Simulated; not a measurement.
# SiAsH₂+ (singlet): correlated methods under varied settings, part 2 of 2

Gaussian basis; the settings change from run to run. The steps go on from the part before.

### 8 NEVPT2(4,4)/cc-pVDZ

in.yaml reads:

```yaml
crystal:
  periodic: [false, false, false]
  atoms:
    - {symbol: Si, position_ang: [0.000000, -0.130861, 1.559201]}
    - {symbol: As, position_ang: [0.000000, 0.053275, -0.605120]}
    - {symbol: H, position_ang: [0.000000, 1.141309, 2.359007]}
    - {symbol: H, position_ang: [0.000000, -1.454938, -0.825589]}
basis:
  gaussian: {orbitals: cc-pVDZ}
total_charge: 1
correlation: {method: sc_nevpt2, electrons: outside_noble_gas, active_space: {window: {electrons: 4, orbitals: 4}, states: [{multiplicity: 1, weights: [1, 1, 1]}], root: 1}}
scf: {lower_state_search: off}
```

Command:

```
dft run in.yaml --threads 1 --pin off --events-out ev --progress --plain --max-ram 2393MiB
```

The program printed:

```text
Functional definition: HF
  name "HF"
  cite "Fock, Z. Phys. 61, 126 (1930) doi:10.1007/BF01340294"
  parent pbe
  exchange = exact_x
  correlation = 0
these checks for a lower state are left out or cut short: stability, starts, cluster_reference, orbital_swaps, neighbouring_geometries, increment
1086 factors; integrals over basis functions are off by at most 2.1e-7 eV
mean field evaluation 1: about -68676.8615 eV, gradient 1.7e1 eV
mean field evaluation 2: about -68676.8894 eV, gradient 1.7e1 eV
mean field evaluation 4: about -68678.3009 eV, gradient 2.0e0 eV
mean field evaluation 8: about -68678.3442 eV, gradient 4.7e-3 eV
mean field -68678.34415565 eV, -2523.8825958666 hartree, gradient 7.2e-6 eV, S^2 0.000000; 0 other end points of the search recorded, 0 dependent functions left out
reference -68678.34415565 eV, -2523.8825958666 hartree; 24, 24 occupied and 31, 31 virtual orbitals, 1086 factors
state -68679.83152552 eV, -2523.9372557009 hartree
state -68678.80730564 eV, -2523.8996163146 hartree
state -68677.00815332 eV, -2523.8334986865 hartree
state -68679.83152552 eV, -2523.9372557009 hartree; corrected -68683.90838858 eV, -2524.0870776550 hartree
state -68678.80730564 eV, -2523.8996163146 hartree; corrected -68683.28560345 eV, -2524.0641907238 hartree
state -68677.00815332 eV, -2523.8334986865 hartree; corrected -68681.05612225 eV, -2523.9822588007 hartree
Total energy: -68683.28560345 eV, -2524.0641907238 hartree
Checks for a lower state left out: stability, starts, cluster_reference, orbital_swaps, neighbouring_geometries, increment
```

Wall time 3.2 s (1 thread of Arm Neoverse V1, shared host).

From the report: 20 determinants; active occupations (of the averaged states) 1.92, 1.01, 0.98, 0.09.

### 9 CCSDT on RHF/6-31G

in.yaml reads:

```yaml
crystal:
  periodic: [false, false, false]
  atoms:
    - {symbol: Si, position_ang: [0.000000, -0.130861, 1.559201]}
    - {symbol: As, position_ang: [0.000000, 0.053275, -0.605120]}
    - {symbol: H, position_ang: [0.000000, 1.141309, 2.359007]}
    - {symbol: H, position_ang: [0.000000, -1.454938, -0.825589]}
basis:
  gaussian: {orbitals: 6-31G}
total_charge: 1
magnetization: {spin_polarized: false}
correlation: {method: ccsdt, electrons: outside_noble_gas, diis_vectors: 1}
accuracy: high
scf: {omitted_lower_state_checks: [cluster_reference]}
```

The command is unchanged.

The program printed:

```text
Functional definition: HF
  name "HF"
  cite "Fock, Z. Phys. 61, 126 (1930) doi:10.1007/BF01340294"
  parent pbe
  exchange = exact_x
  correlation = 0
these checks for a lower state are left out or cut short: cluster_reference
833 factors; integrals over basis functions are off by at most 5.3e-9 eV
mean field evaluation 1: about -68666.6829 eV, gradient 1.7e1 eV
mean field evaluation 2: about -68666.6905 eV, gradient 1.7e1 eV
mean field evaluation 4: about -68668.0668 eV, gradient 1.5e0 eV
mean field evaluation 8: about -68668.0959 eV, gradient 4.7e-3 eV
mean field evaluation 16: about -68668.0763 eV, gradient 1.5e0 eV
mean field evaluation 32: about -68668.0892 eV, gradient 2.5e-1 eV
mean field -68668.09593264 eV, -2523.5059806173 hartree, gradient 7.2e-8 eV, S^2 0.000000; 4 other end points of the search recorded, 0 dependent functions left out; unrestricted orbitals would lower it
19 core orbitals not correlated: weight in the atoms' cores, before any rotation towards them, 0.999 or more for the frozen orbitals, at most 0.000 for the correlated occupied ones
reference -68668.09593264 eV, -2523.5059806173 hartree; 5, 5 occupied and 22, 22 virtual orbitals, 833 factors
second order -3.46650455 eV of doubles, -0.00000000 eV of singles
cycle   1  -3.76519514 eV  change   -3.0e-1 eV  update   1.4e-1
cycle   2  -4.09051078 eV  change   -3.3e-1 eV  update   7.4e-2
cycle   3  -4.20710674 eV  change   -1.2e-1 eV  update   4.5e-2
cycle   4  -4.34084198 eV  change   -1.3e-1 eV  update   2.8e-2
cycle   5  -4.36090374 eV  change   -2.0e-2 eV  update   2.0e-2
cycle   6  -4.38880434 eV  change   -2.8e-2 eV  update   1.3e-2
cycle   7  -4.39612555 eV  change   -7.3e-3 eV  update   9.6e-3
cycle   8  -4.41577940 eV  change   -2.0e-2 eV  update   6.7e-3
cycle   9  -4.41950731 eV  change   -3.7e-3 eV  update   4.9e-3
cycle  10  -4.42579412 eV  change   -6.3e-3 eV  update   3.1e-3
cycle  11  -4.42686048 eV  change   -1.1e-3 eV  update   2.4e-3
cycle  12  -4.43098621 eV  change   -4.1e-3 eV  update   1.7e-3
cycle  13  -4.43210137 eV  change   -1.1e-3 eV  update   1.3e-3
cycle  14  -4.43361085 eV  change   -1.5e-3 eV  update   7.7e-4
cycle  15  -4.43376759 eV  change   -1.6e-4 eV  update   6.2e-4
cycle  16  -4.43465348 eV  change   -8.9e-4 eV  update   4.3e-4
cycle  17  -4.43498555 eV  change   -3.3e-4 eV  update   3.2e-4
cycle  18  -4.43533916 eV  change   -3.5e-4 eV  update   1.9e-4
cycle  19  -4.43535480 eV  change   -1.6e-5 eV  update   1.5e-4
cycle  20  -4.43553520 eV  change   -1.8e-4 eV  update   1.0e-4
cycle  21  -4.43562317 eV  change   -8.8e-5 eV  update   7.6e-5
cycle  22  -4.43570122 eV  change   -7.8e-5 eV  update   4.2e-5
cycle  23  -4.43570012 eV  change    1.1e-6 eV  update   3.4e-5
cycle  24  -4.43573370 eV  change   -3.4e-5 eV  update   2.2e-5
cycle  25  -4.43575376 eV  change   -2.0e-5 eV  update   1.7e-5
cycle  26  -4.43576984 eV  change   -1.6e-5 eV  update   8.9e-6
cycle  27  -4.43576851 eV  change    1.3e-6 eV  update   7.0e-6
cycle  28  -4.43577426 eV  change   -5.8e-6 eV  update   4.5e-6
cycle  29  -4.43577768 eV  change   -3.4e-6 eV  update   3.4e-6
cycle  30  -4.43578105 eV  change   -3.4e-6 eV  update   1.8e-6
cycle  31  -4.43578047 eV  change    5.8e-7 eV  update   1.4e-6
cycle  32  -4.43578136 eV  change   -8.9e-7 eV  update   8.6e-7
cycle  33  -4.43578200 eV  change   -6.4e-7 eV  update   6.7e-7
cycle  34  -4.43578264 eV  change   -6.3e-7 eV  update   3.3e-7
cycle  35  -4.43578248 eV  change    1.6e-7 eV  update   2.5e-7
cycle  36  -4.43578259 eV  change   -1.2e-7 eV  update   1.5e-7
cycle  37  -4.43578253 eV  change    6.0e-8 eV  update   1.2e-7
cycle  38  -4.43578265 eV  change   -1.2e-7 eV  update   7.8e-8
cycle  39  -4.43578269 eV  change   -3.2e-8 eV  update   7.9e-8
cycle  40  -4.43578272 eV  change   -3.5e-8 eV  update   5.2e-8
cycle  41  -4.43578277 eV  change   -4.3e-8 eV  update   3.0e-8
cycle  42  -4.43578275 eV  change    1.1e-8 eV  update   2.0e-8
cycle  43  -4.43578277 eV  change   -1.5e-8 eV  update   1.5e-8
cycle  44  -4.43578277 eV  change  -3.9e-10 eV  update   1.2e-8
cycle  45  -4.43578279 eV  change   -1.5e-8 eV  update   8.8e-9
cycle  46  -4.43578278 eV  change    5.2e-9 eV  update   6.5e-9
cycle  47  -4.43578279 eV  change   -5.1e-9 eV  update   4.8e-9
cycle  48  -4.43578279 eV  change   6.5e-11 eV  update   3.8e-9
cycle  49  -4.43578279 eV  change   -4.6e-9 eV  update   2.9e-9
cycle  50  -4.43578279 eV  change    1.7e-9 eV  update   2.1e-9
cycle  51  -4.43578279 eV  change   -1.7e-9 eV  update   1.6e-9
cycle  52  -4.43578279 eV  change   6.4e-11 eV  update   1.2e-9
cycle  53  -4.43578279 eV  change   -1.4e-9 eV  update  9.3e-10
cycle  54  -4.43578279 eV  change   5.3e-10 eV  update  6.8e-10
Total energy: -68672.53171543 eV, -2523.6689926282 hartree
Checks for a lower state left out: cluster_reference
```

Run time: 4.8 s. Hardware: 1 thread of Arm Neoverse V1, shared host.

From the report: correlation -4.4358 eV; T1 0.037; largest double amplitude 0.21.

### 10 MRCISD+Q(4,5)/6-31G

Changes to in.yaml since step 9:

```diff
@@ -10,5 +10,2 @@
 total_charge: 1
-magnetization: {spin_polarized: false}
-correlation: {method: ccsdt, electrons: outside_noble_gas, diis_vectors: 1}
-accuracy: high
-scf: {omitted_lower_state_checks: [cluster_reference]}
+correlation: {method: fic_mrcisd_q, electrons: outside_noble_gas, active_space: {window: {electrons: 4, orbitals: 5}, states: [{multiplicity: 1, weights: [1, 1]}, {multiplicity: 3, weights: [1]}], root: 1}}
```

The command is unchanged.

The program printed:

```text
Functional definition: HF
  name "HF"
  cite "Fock, Z. Phys. 61, 126 (1930) doi:10.1007/BF01340294"
  parent pbe
  exchange = exact_x
  correlation = 0
808 factors; integrals over basis functions are off by at most 1.3e-7 eV
mean field evaluation 1: about -68666.6854 eV, gradient 1.7e1 eV
mean field evaluation 2: about -68666.6902 eV, gradient 1.7e1 eV
mean field evaluation 4: about -68668.0663 eV, gradient 1.5e0 eV
mean field evaluation 8: about -68668.0959 eV, gradient 4.7e-3 eV
mean field evaluation 16: about -68667.1867 eV, gradient 7.0e0 eV
mean field evaluation 32: about -68668.0959 eV, gradient 3.9e-6 eV
mean field -68668.09593261 eV, -2523.5059806161 hartree, gradient 3.9e-6 eV, S^2 0.000000; 4 other end points of the search recorded, 0 dependent functions left out; unrestricted orbitals would lower it
reference -68668.09593261 eV, -2523.5059806161 hartree; 24, 24 occupied and 22, 22 virtual orbitals, 808 factors
state -68670.00080257 eV, -2523.5759832962 hartree
state -68669.08146506 eV, -2523.5421982657 hartree
contracted CI cycle   1: correlation 0.00000000 eV, 0.0000000000 hartree, residual 1.04e1 eV
contracted CI cycle   2: correlation -2.24017505 eV, -0.0823249146 hartree, residual 2.10e0 eV
contracted CI cycle   3: correlation -2.35416146 eV, -0.0865138379 hartree, residual 6.48e-1 eV
contracted CI cycle   4: correlation -2.36558685 eV, -0.0869337134 hartree, residual 2.37e-1 eV
contracted CI cycle   5: correlation -2.36756929 eV, -0.0870065666 hartree, residual 1.11e-1 eV
contracted CI cycle   6: correlation -2.36791145 eV, -0.0870191409 hartree, residual 3.92e-2 eV
contracted CI cycle   7: correlation -2.36795048 eV, -0.0870205750 hartree, residual 1.20e-2 eV
contracted CI cycle   8: correlation -2.36795389 eV, -0.0870207005 hartree, residual 3.52e-3 eV
contracted CI cycle   9: correlation -2.36795421 eV, -0.0870207122 hartree, residual 1.17e-3 eV
contracted CI cycle  10: correlation -2.36795425 eV, -0.0870207135 hartree, residual 4.15e-4 eV
state -68670.00080257 eV, -2523.5759832962 hartree; corrected -68672.55482166 eV, -2523.6698417666 hartree
contracted CI cycle   1: correlation 0.00000000 eV, 0.0000000000 hartree, residual 1.04e1 eV
contracted CI cycle   2: correlation -2.18277448 eV, -0.0802154825 hartree, residual 2.06e0 eV
contracted CI cycle   3: correlation -2.28441782 eV, -0.0839508065 hartree, residual 5.66e-1 eV
contracted CI cycle   4: correlation -2.29208328 eV, -0.0842325069 hartree, residual 1.66e-1 eV
contracted CI cycle   5: correlation -2.29281953 eV, -0.0842595634 hartree, residual 5.66e-2 eV
contracted CI cycle   6: correlation -2.29291267 eV, -0.0842629865 hartree, residual 2.12e-2 eV
contracted CI cycle   7: correlation -2.29292537 eV, -0.0842634530 hartree, residual 7.56e-3 eV
contracted CI cycle   8: correlation -2.29292683 eV, -0.0842635066 hartree, residual 2.38e-3 eV
contracted CI cycle   9: correlation -2.29292697 eV, -0.0842635119 hartree, residual 7.21e-4 eV
state -68669.08146506 eV, -2523.5421982657 hartree; corrected -68671.52930374 eV, -2523.6321546782 hartree
state -68669.66695780 eV, -2523.5637147272 hartree
contracted CI cycle   1: correlation 0.00000000 eV, 0.0000000000 hartree, residual 1.03e1 eV
contracted CI cycle   2: correlation -2.15663795 eV, -0.0792549827 hartree, residual 1.99e0 eV
contracted CI cycle   3: correlation -2.25120988 eV, -0.0827304371 hartree, residual 5.21e-1 eV
contracted CI cycle   4: correlation -2.25736988 eV, -0.0829568132 hartree, residual 1.39e-1 eV
contracted CI cycle   5: correlation -2.25782976 eV, -0.0829737134 hartree, residual 3.94e-2 eV
contracted CI cycle   6: correlation -2.25786788 eV, -0.0829751140 hartree, residual 1.19e-2 eV
contracted CI cycle   7: correlation -2.25787185 eV, -0.0829752599 hartree, residual 4.15e-3 eV
contracted CI cycle   8: correlation -2.25787231 eV, -0.0829752770 hartree, residual 1.46e-3 eV
state -68669.66695780 eV, -2523.5637147272 hartree; corrected -68672.07196580 eV, -2523.6520971410 hartree
Total energy: -68671.52930374 eV, -2523.6321546782 hartree
```

Run time: 3.2 s. Hardware: 1 thread of Arm Neoverse V1, shared host.

From the report: 52 determinants; active occupations (of the averaged states) 1.92, 1.26, 0.72, 0.09, 0.02.

### 11 All runs side by side

```csv
level,correlated,functions,energy (eV),time
"NEVPT2(10,7)/6-31G*",outside noble gas,58,-68675.5202,3.5 s
"BCCD(T) on RHF/cc-pVDZ (beside a point charge, relativity set)",valence,55,-69231.4597,5 s
"CASSCF(8,4)/cc-pVDZ",,55,-68678.3441,22 s
HF/cc-pVDZ,,55,-68678.3442,1.9 s
HF/cc-pVDZ,,55,-68678.3441,1.3 s
"CASCI(4,7)/STO-3G (mean of several states)",,29,-67913.1005,0.75 s
"NEVPT2(4,4)/cc-pVDZ (excited root 1 of an average)",outside noble gas,55,-68683.2856,3.2 s
CCSDT on RHF/6-31G,outside noble gas,46,-68672.5317,4.8 s
"MRCISD+Q(4,5)/6-31G (excited root 1 of an average)",outside noble gas,46,-68671.5293,3.2 s
```

### 12 Outcome

The summary covers parts 1 to 2.

| quantity | value |
| --- | --- |
| runs | 9 |
| quickest | CASCI(4,7)/STO-3G (mean of several states), 0.75 s |
| slowest | CASSCF(8,4)/cc-pVDZ, 22 s |

Total energies in different bases, with other cores or another treatment of relativity can't be set against each other. «valence» and «outside noble gas» are the program's key words; the logs give how many orbitals each freezes, and for Ga to Kr the 3d shell needn't follow the word's plain sense. CASSCF(8,4)/cc-pVDZ took 29 times as long as CASCI(4,7)/STO-3G (mean of several states); the jobs differ in more than the method.
